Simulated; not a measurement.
**Hg in [Hg]: an all-electron calculation**

Wanted: eigenvalues, radial structure and energy terms of neutral mercury.

Method: scalar-relativistic Kohn-Sham, r2SCAN, spin-polarised, spherical densities, finite nucleus. Code: a radial shooting solver on a logarithmic mesh, Libxc functionals.

## 1. What is computed

| Property | Result |
| --- | --- |
| element | mercury (Z = 80) |
| charge | 0 |
| electrons | 80 |
| configuration | [Hg] |
| nuclear rms radius | 5.4648 fm |

Outer shells as boxes (Hund's rule):

Hg
```
[Xe] core
4f [↑↓][↑↓][↑↓][↑↓][↑↓][↑↓][↑↓]
5d [↑↓][↑↓][↑↓][↑↓][↑↓]
6s [↑↓]
```

## 2. The run

The run's settings:

```text
Z 80
configuration [Hg]
relativity scalar-relativistic
functional r2scan,r2scan
spin polarised
nucleus finite rms 5.4648 fm
c 137.035999084
```

On the command line:

```bash
python run_ks.py task.json out
```

This one command runs every case of the session in turn.

**Question.** What will this run give?

The runs gave:

| quantity | value |
| --- | --- |
| total energy | -19620.2429 hartree |
| exchange-correlation share of it | 1.89 % |
| −T/E | 1.1220 |
| highest occupied level | 6s, -7.038 eV |
| most extended occupied level | 6s down, <r> = 2.67 bohr |
| radius at density 0.001 e/bohr³ | 4.29 bohr |
| maxima of the radial density | 4 |
| ionisation energy, NIST | 10.438 (exp.) eV |

What this shows: 6 principal shells are occupied and 4 maxima appear in the radial density; where shells overlap, one shows as a shoulder or not at all. Relativity lifts −T/E to 1.122. The top level binds by 7.038 eV, 67 % of the NIST ionisation energy of 10.438 eV; the potential of a semilocal functional falls off too fast, so its top eigenvalue is too shallow. 

**Sources of the measured values.**

From NIST: ionisation energy of Hg 10.4375 eV.

Timing: the run behind this took 0.25 s of wall time on one thread (processor not recorded).
